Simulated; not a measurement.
# PbS: stress in a strained cell

Aim: deform PbS (equal xy, yz and zx engineering shear strains of +2 %) and compute stress, forces and field gradients with LAPW, PAW and all-electron datasets made for the crystal.

Computed with an electronic-structure code (DFT LDA, scalar-relativistic, unless a step's input says otherwise).

## 1. The starting structure

Symmetry: Fm-3m, No. 225, cubic system. Conventional cell: a = 5.930 Å, b = 5.930 Å, c = 5.930 Å, α = 90.00°, β = 90.00°, γ = 90.00°. Around Pb (site symmetry m-3m) lie 6 S at 2.96 to 2.97 Å. S (site symmetry m-3m) has 6 Pb at 2.96 to 2.97 Å as nearest neighbours.

Coordinates:

```cif
data_structure
_symmetry_space_group_name_H-M 'Fm-3m'
_symmetry_Int_Tables_number 225
_cell_length_a 5.9300
_cell_length_b 5.9300
_cell_length_c 5.9300
_cell_angle_alpha 90.000
_cell_angle_beta 90.000
_cell_angle_gamma 90.000
_cell_volume 208.53
loop_
_atom_site_label
_atom_site_type_symbol
_atom_site_symmetry_multiplicity
_atom_site_Wyckoff_symbol
_atom_site_fract_x
_atom_site_fract_y
_atom_site_fract_z
_atom_site_occupancy
Pb1 Pb 4 a 0.00000 0.00000 0.00000 1
S1 S 4 b 0.50000 0.00000 0.00000 1
```

The file gives the conventional cell by its symmetry; the runs use the cell typed in the input.

Atoms are numbered in the order of the input: Pb1, S2.

## 2. After the deformation

Space group Fm-3m before, R-3m after.

## 3. LAPW, all electrons

The input, input.yaml:

```yaml
crystal:
  lattice:
    - [0.0593, 2.99465, 2.99465]
    - [2.99465, 0.0593, 2.99465]
    - [2.99465, 2.99465, 0.0593]
  atoms:
    - { symbol: Pb, position: [0.0, 0.0, 0.0] }
    - { symbol: S, position: [0.5, 0.5, 0.5] }
kpoints:
  mp_grid: { grid: [7, 7, 7] }
  band_path:
    path:
      - [0.0, 0.0, 0.0]
      - [0.5, 0.5, 0.5]
      - [0.2451701269, 0.5, 0.7548298731]
      - [-0.2451701269, 0.2451701269, 0.5]
      - [0.0, 0.0, 0.5]
      - [0.0, 0.0, 0.0]
      - [-0.3725850634, 0.0, 0.3725850634]
      - [0.0, 0.3725850634, 0.6274149366]
      - [0.0, 0.5, 0.5]
    npoints: 5
scf:
  occupations: { method: fermi_dirac, width: 0.01 }
hamiltonian:
  xc: lda
  pseudopotentials: { kind: all_electron, lapw: { basis_error: 0.00025 } }
output:
  forces: true
  stress: true
  eigenvalues: true
```

Launch:

```
dft run input.yaml --threads 1 --pin off --max-ram 3072MiB --backend cpu --events-out ev --progress --plain --runs-dir out
```

Standard output, shortened:

```text
LAPW: plane waves up to 7.373 Å⁻¹, error target 2.5e-4 eV per atom; small_component_spin mean_spin; S in spheres of 1.311 Å, 14 of its electrons in bands, Dirac shells []; Pb in spheres of 1.654 Å, 36 of its electrons in bands, Dirac shells []
[...]
Pseudopotentials: kind: all_electron
Pseudopotential: Pb, LAPW, valence charge 36, Koelling and Harmon's equation, gaussian nucleus
Pseudopotential: S, LAPW, valence charge 14, Koelling and Harmon's equation, gaussian nucleus
Functional definition: SPW92
[...]
Crystal: 2 atoms, lattice volume = 52.116 Å³
Basis set: ecut = 207.13650218752008 eV, 333 PW (Γ), exchange–correlation at level 2
Bands: 30, of which v1, the nominal top of the filled ones, is band 25 counted from 1 (24 counted from 0)
Symmetry: 12 space group operations
Space group: R-3m (ITA 166), of the structure as read, at distance tolerance 3.7e-5 Å
k-points: 44 of 343
[...]
SCF iter   1: F=—  HF=-578594.490643 eV  |F-HF|=—  |Δ(HF+E_count)|=         —  Δρ=3.21e-2  dr2=1.22e0  ethr=2.45e-3  ⟨swp⟩=2.0  Hψ=8217  notcnv=0
[...]
SCF iter   7: F=-578594.035172 eV  HF=-578594.035172 eV  |F-HF|=9.20e-9  |Δ(HF+E_count)|=   9.22e-7  Δρ=7.27e-6  dr2=4.46e-8  ethr=8.58e-9  ⟨swp⟩=2.0  Hψ=3916  notcnv=0
[...]
NSCF: frozen V_eff on 41 k-points
SCF converged after 7 iterations
Free energy (F): -578594.035172 eV
[...]
E sigma→0 (E₀):  -578594.035172 eV
Fermi energy:    11.351010 eV
[...]
--- Forces (eV/Å), atoms counted from 1 ---
  atom   1  Pb     0.00000000     0.00000000    -0.00000000
  atom   2  S     -0.00000000     0.00000000     0.00000000
[...]
--- Stress (GPa, compression-positive) ---
       -2.605837      -0.436413      -0.436413
       -0.436413      -2.605837      -0.436413
       -0.436413      -0.436413      -2.605837
  P = ⅓ Tr σ = -2.6058 GPa (-26.058 kbar)
--- Band table (eV; the first three rows and the last of 44) ---
[...]
```

Wall time 11 s (1 thread of Intel Xeon Platinum 8488C (Sapphire Rapids), shared host); peak memory 0.39 GiB.

Result: pressure -2.61 GPa; gap 0.04 eV, indirect from T to L.

## 4. PAW on the default files

The input, input.yaml:

```yaml
crystal:
  lattice:
    - [0.0593, 2.99465, 2.99465]
    - [2.99465, 0.0593, 2.99465]
    - [2.99465, 2.99465, 0.0593]
  atoms:
    - { symbol: Pb, position: [0.0, 0.0, 0.0] }
    - { symbol: S, position: [0.5, 0.5, 0.5] }
kpoints:
  mp_grid: { grid: [7, 7, 7] }
scf:
  occupations: { method: fermi_dirac, width: 0.01 }
hamiltonian:
  xc: lda
  pseudopotentials: { kind: paw }
output:
  forces: true
  stress: true
  eigenvalues: true
  efg: { contact_densities: true }
```

Launch:

```
dft run input.yaml --threads 1 --pin off --max-ram 3072MiB --backend cpu --events-out ev --progress --plain --runs-dir out
```

Standard output, shortened:

```text
Pb: output.efg is read without spin–orbit coupling, which moves field gradients at and beside such atoms by some per cent and up to a factor of two; PAW files take it under magnetization.noncollinear and magnetization.spin_orbit
[...]
Pseudopotentials: kind: paw
Pseudopotential: Pb, paw, valence charge 14, recommended cutoff 420 eV (normal)
Pseudopotential: S, paw, valence charge 6, recommended cutoff 420 eV (normal)
Functional definition: SPW92
[...]
Crystal: 2 atoms, lattice volume = 52.116 Å³
Basis set: ecut = 420 eV, 1001 PW (Γ)
Bands: 14, of which v1, the nominal top of the filled ones, is band 10 counted from 1 (9 counted from 0)
Symmetry: 12 space group operations
Space group: R-3m (ITA 166), of the structure as read, at distance tolerance 3.7e-5 Å
k-points: 44 of 343
[...]
--- Forces (eV/Å), atoms counted from 1 ---
  atom   1  Pb    -0.00000000     0.00000000    -0.00000000
  atom   2  S      0.00000000     0.00000000     0.00000000
[...]
--- Stress (GPa, compression-positive) ---
       -2.618761      -0.437020      -0.437020
       -0.437020      -2.618761      -0.437020
       -0.437020      -0.437020      -2.618761
  P = ⅓ Tr σ = -2.6188 GPa (-26.188 kbar)
--- PAW observables at the nuclei: V_zz in 10²¹ V/m², potentials from the cell's mean, atoms counted from 1 ---
  atom   1  Pb V_zz =    -0.754360   η = 0.0000   by run symmetry: allowed
            electrostatic potential = -17478.010618 V   contact ρ = 16469329.983621 e/Å³
  atom   2  S  V_zz =    +0.610160   η = 0.0000   by run symmetry: allowed
            electrostatic potential = -1636.658896 V   contact ρ = 19607.366853 e/Å³
--- Band table (eV; the first three rows and the last of 44) ---
  k-point 0: bands = ["-8.5923", "-8.5923", "-8.5869", "-8.5759", "-8.5759", "-5.4393", "2.0117", "5.8399", "6.0701", "6.0701", "13.2184", "13.2184", "13.2303", "14.5306"]
[...]
```

Wall time 2.9 s (1 thread of Intel Xeon Platinum 8488C (Sapphire Rapids), shared host); peak memory 0.45 GiB.

Result: pressure -2.62 GPa; gap on the k mesh 0.72 eV (an odd mesh misses the zone boundary); Vzz Pb1 -0.75 (η = 0.00), S2 0.61 (η = 0.00) (10²¹ V/m²).

## 5. Datasets made for this crystal

Changes to input.yaml since step 4:

```diff
@@ -14,3 +14,3 @@
   xc: lda
-  pseudopotentials: { kind: paw }
+  pseudopotentials: { kind: all_electron, datasets: crystal }
 output:
```

Launch:

```
dft run input.yaml --threads 1 --pin off --max-ram 3072MiB --backend cpu --events-out ev --progress --plain --runs-dir out
```

Standard output, shortened:

```text
[...]
Pb: output.efg is read without spin–orbit coupling, which moves field gradients at and beside such atoms by some per cent and up to a factor of two; PAW files take it under magnetization.noncollinear and magnetization.spin_orbit
[...]
Pseudopotentials: kind: all_electron
Pseudopotential: Pb, paw, valence charge 14, recommended cutoff 260 eV (normal), Koelling and Harmon's equation, gaussian nucleus
Pseudopotential: S, paw, valence charge 6, recommended cutoff 260 eV (normal), Koelling and Harmon's equation, gaussian nucleus
Functional definition: SPW92
[...]
Crystal: 2 atoms, lattice volume = 52.116 Å³
Basis set: ecut = 260 eV, 531 PW (Γ)
Bands: 14, of which v1, the nominal top of the filled ones, is band 10 counted from 1 (9 counted from 0)
Symmetry: 12 space group operations
Space group: R-3m (ITA 166), of the structure as read, at distance tolerance 3.7e-5 Å
k-points: 44 of 343
[...]
--- Forces (eV/Å), atoms counted from 1 ---
  atom   1  Pb    -0.00000000     0.00000000     0.00000000
  atom   2  S      0.00000000    -0.00000000     0.00000000
[...]
--- Stress (GPa, compression-positive) ---
       -2.606019      -0.436423      -0.436423
       -0.436423      -2.606019      -0.436423
       -0.436423      -0.436423      -2.606019
  P = ⅓ Tr σ = -2.6060 GPa (-26.060 kbar)
--- PAW observables at the nuclei: V_zz in 10²¹ V/m², potentials from the cell's mean, atoms counted from 1 ---
  atom   1  Pb V_zz =    -0.816687   η = 0.0000   by run symmetry: allowed
            electrostatic potential = -17471.205301 V   contact ρ = 16457545.840730 e/Å³
  atom   2  S  V_zz =    +0.611376   η = 0.0000   by run symmetry: allowed
            electrostatic potential = -1633.419249 V   contact ρ = 19625.147760 e/Å³
--- Band table (eV; the first three rows and the last of 44) ---
  k-point 0: bands = ["-5.5397", "-5.5397", "-5.5351", "-5.5243", "-5.5243", "-2.3843", "5.0691", "8.8940", "9.1242", "9.1242", "16.2724", "16.2724"]
[...]
```

Wall time 4.3 s (1 thread of Intel Xeon Platinum 8488C (Sapphire Rapids), shared host); peak memory 0.46 GiB.

Result: pressure -2.61 GPa; gap on the k mesh 0.71 eV (an odd mesh misses the zone boundary); Vzz Pb1 -0.82 (η = 0.00), S2 0.61 (η = 0.00) (10²¹ V/m²).

## 6. Side by side

Stress (GPa, compression positive):

| method | xx | yy | zz | yz | xz | xy |
| --- | --- | --- | --- | --- | --- | --- |
| LAPW | -2.61 | -2.61 | -2.61 | -0.44 | -0.44 | -0.44 |
| PAW | -2.62 | -2.62 | -2.62 | -0.44 | -0.44 | -0.44 |
| crystal datasets | -2.61 | -2.61 | -2.61 | -0.44 | -0.44 | -0.44 |

| method | pressure (GPa) | gap on the k mesh (eV) | Vzz Pb1 (10²¹ V/m²) | Vzz S2 (10²¹ V/m²) | SCF cycles, all passes |
| --- | --- | --- | --- | --- | --- |
| LAPW | -2.61 | 0.71 | – | – | 7 |
| PAW | -2.62 | 0.72 | -0.75 | 0.61 | 6 |
| crystal datasets | -2.61 | 0.71 | -0.82 | 0.61 | 8 |

## 7. Outcome

| quantity | value |
| --- | --- |
| pressure | LAPW -2.61, PAW -2.62, crystal datasets -2.61 GPa |
| largest shear or deviatoric stress (LAPW) | 0.44 GPa |

What this shows: The largest part of the stress beyond the pressure is 0.44 GPa in size; the atoms are carried along and not relaxed. No run of the undeformed cell stands beside it, so the pressure holds what the given cell had before the change. PAW: stress within 0.01 GPa of LAPW. Crystal datasets: stress within 0.01 GPa of LAPW. Spin-orbit coupling is left out, though the cell holds Pb; in elements this heavy it can shift bands and gaps by tenths of an eV.

These are semilocal Kohn-Sham gaps, which aren't the measured quantity. Such gaps usually fall short of the measured ones; spin-orbit coupling, left out here, narrows gaps with Pb, so the two errors partly cancel.
